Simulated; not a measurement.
# GeO (singlet): inputs that go wrong at distance Ge1–O2 = 4.352 Å, part 2 of 2

Gaussian basis; the settings change from run to run.

### 4 Attempt 3

in.yaml

```yaml
crystal:
  periodic: [false, false, false]
  atoms:
    - {symbol: Ge, position_ang: [0.000000, 0.000000, 0.000000]}
    - {symbol: O, position_ang: [0.000000, 0.000000, 4.352000]}
basis:
  gaussian: {orbitals: STO-3G}
correlation: {active_space: {ras: {orbitals: [5, 0, 3], electrons: 11, max_holes: 2, max_particles: 2}, fixed_orbitals: true}}
scf: {lower_state_search: off}
output: {forces: true}
```

Launch:

```console
$ dft run in.yaml --threads 1 --pin off --events-out ev --progress --plain --max-ram 2393MiB
```

What it wrote:

```text
Functional definition: HF
  name "HF"
  cite "Fock, Z. Phys. 61, 126 (1930) doi:10.1007/BF01340294"
  parent pbe
  exchange = exact_x
  correlation = 0
these checks for a lower state are left out or cut short: starts, cluster_reference, orbital_swaps, neighbouring_geometries, increment
231 factors; integrals over basis functions are off by at most 1.4e-5 eV
mean field evaluation 1: about -57790.5667 eV, gradient 5.6e0 eV
mean field evaluation 2: about -57790.5667 eV, gradient 5.6e0 eV
mean field evaluation 4: about -57790.4559 eV, gradient 7.0e0 eV
mean field evaluation 8: about -57830.1533 eV, gradient 1.0e0 eV
mean field -57830.16496017 eV, -2125.2193635924 hartree, gradient 3.0e-6 eV, S^2 0.000000; 0 other end points of the search recorded, 0 dependent functions left out
reference -57830.16496017 eV, -2125.2193635924 hartree; 20, 20 occupied and 3, 3 virtual orbitals, 231 factors
Error: 11 electrons in 8 orbitals form no window around the highest filled level of the reference
```

Wall time 0.09 s (1 thread of Intel Xeon 6975P-C, shared host).

**Diagnosis.** The run stopped with an error. The electron count of the restricted space is wrong. Fix: count the correlated electrons again.

### 5 Attempt 4

in.yaml

```yaml
crystal:
  periodic: [false, false, false]
  atoms:
    - {symbol: Ge, position_ang: [0.000000, 0.000000, 0.000000]}
    - {symbol: O, position_ang: [0.000000, 0.000000, 4.352000]}
basis:
  gaussian: {orbitals: "6-31G*"}
magnetization: {spin_polarized: false, initial_magnetization: 1}
correlation: {active_space: {ras: {orbitals: [4, 1, 30], electrons: 9, max_holes: 2, max_particles: 2}, fixed_orbitals: true}}
accuracy: high
scf: {lower_state_search: light}
```

Launched as before.

What it wrote:

```text
Error: a molecule whose nuclei and cores have a total charge of 40 cannot have a net charge of 0 together with 1 unpaired electrons
```

Wall time 0.03 s (1 thread of Intel Xeon 6975P-C, shared host).

Diagnosis: The run was refused. The number of unpaired electrons doesn't fit the electron count. Fix: make charge and initial_magnetization agree.

### 6 Summary

What follows sums up all 2 parts.

```
attempt                level                ended                                                                         cause    time
      1  CCSD on RHF/cc-pVTZ        not converged  not converged in 300 cycles: update norm 6.312e-5, energy change 4.319e-5 eV   4.8 s
      2  MRCISD+Q(2,2)/6-31G              refused                            the root asked for lies beyond the states averaged  0.03 s
      3          CISD/STO-3G  stopped by an error                           the electron count of the restricted space is wrong  0.09 s
      4          CISD/6-31G*              refused               the number of unpaired electrons doesn't fit the electron count  0.03 s
```

1 not converged, 2 refused, 1 stopped by an error.
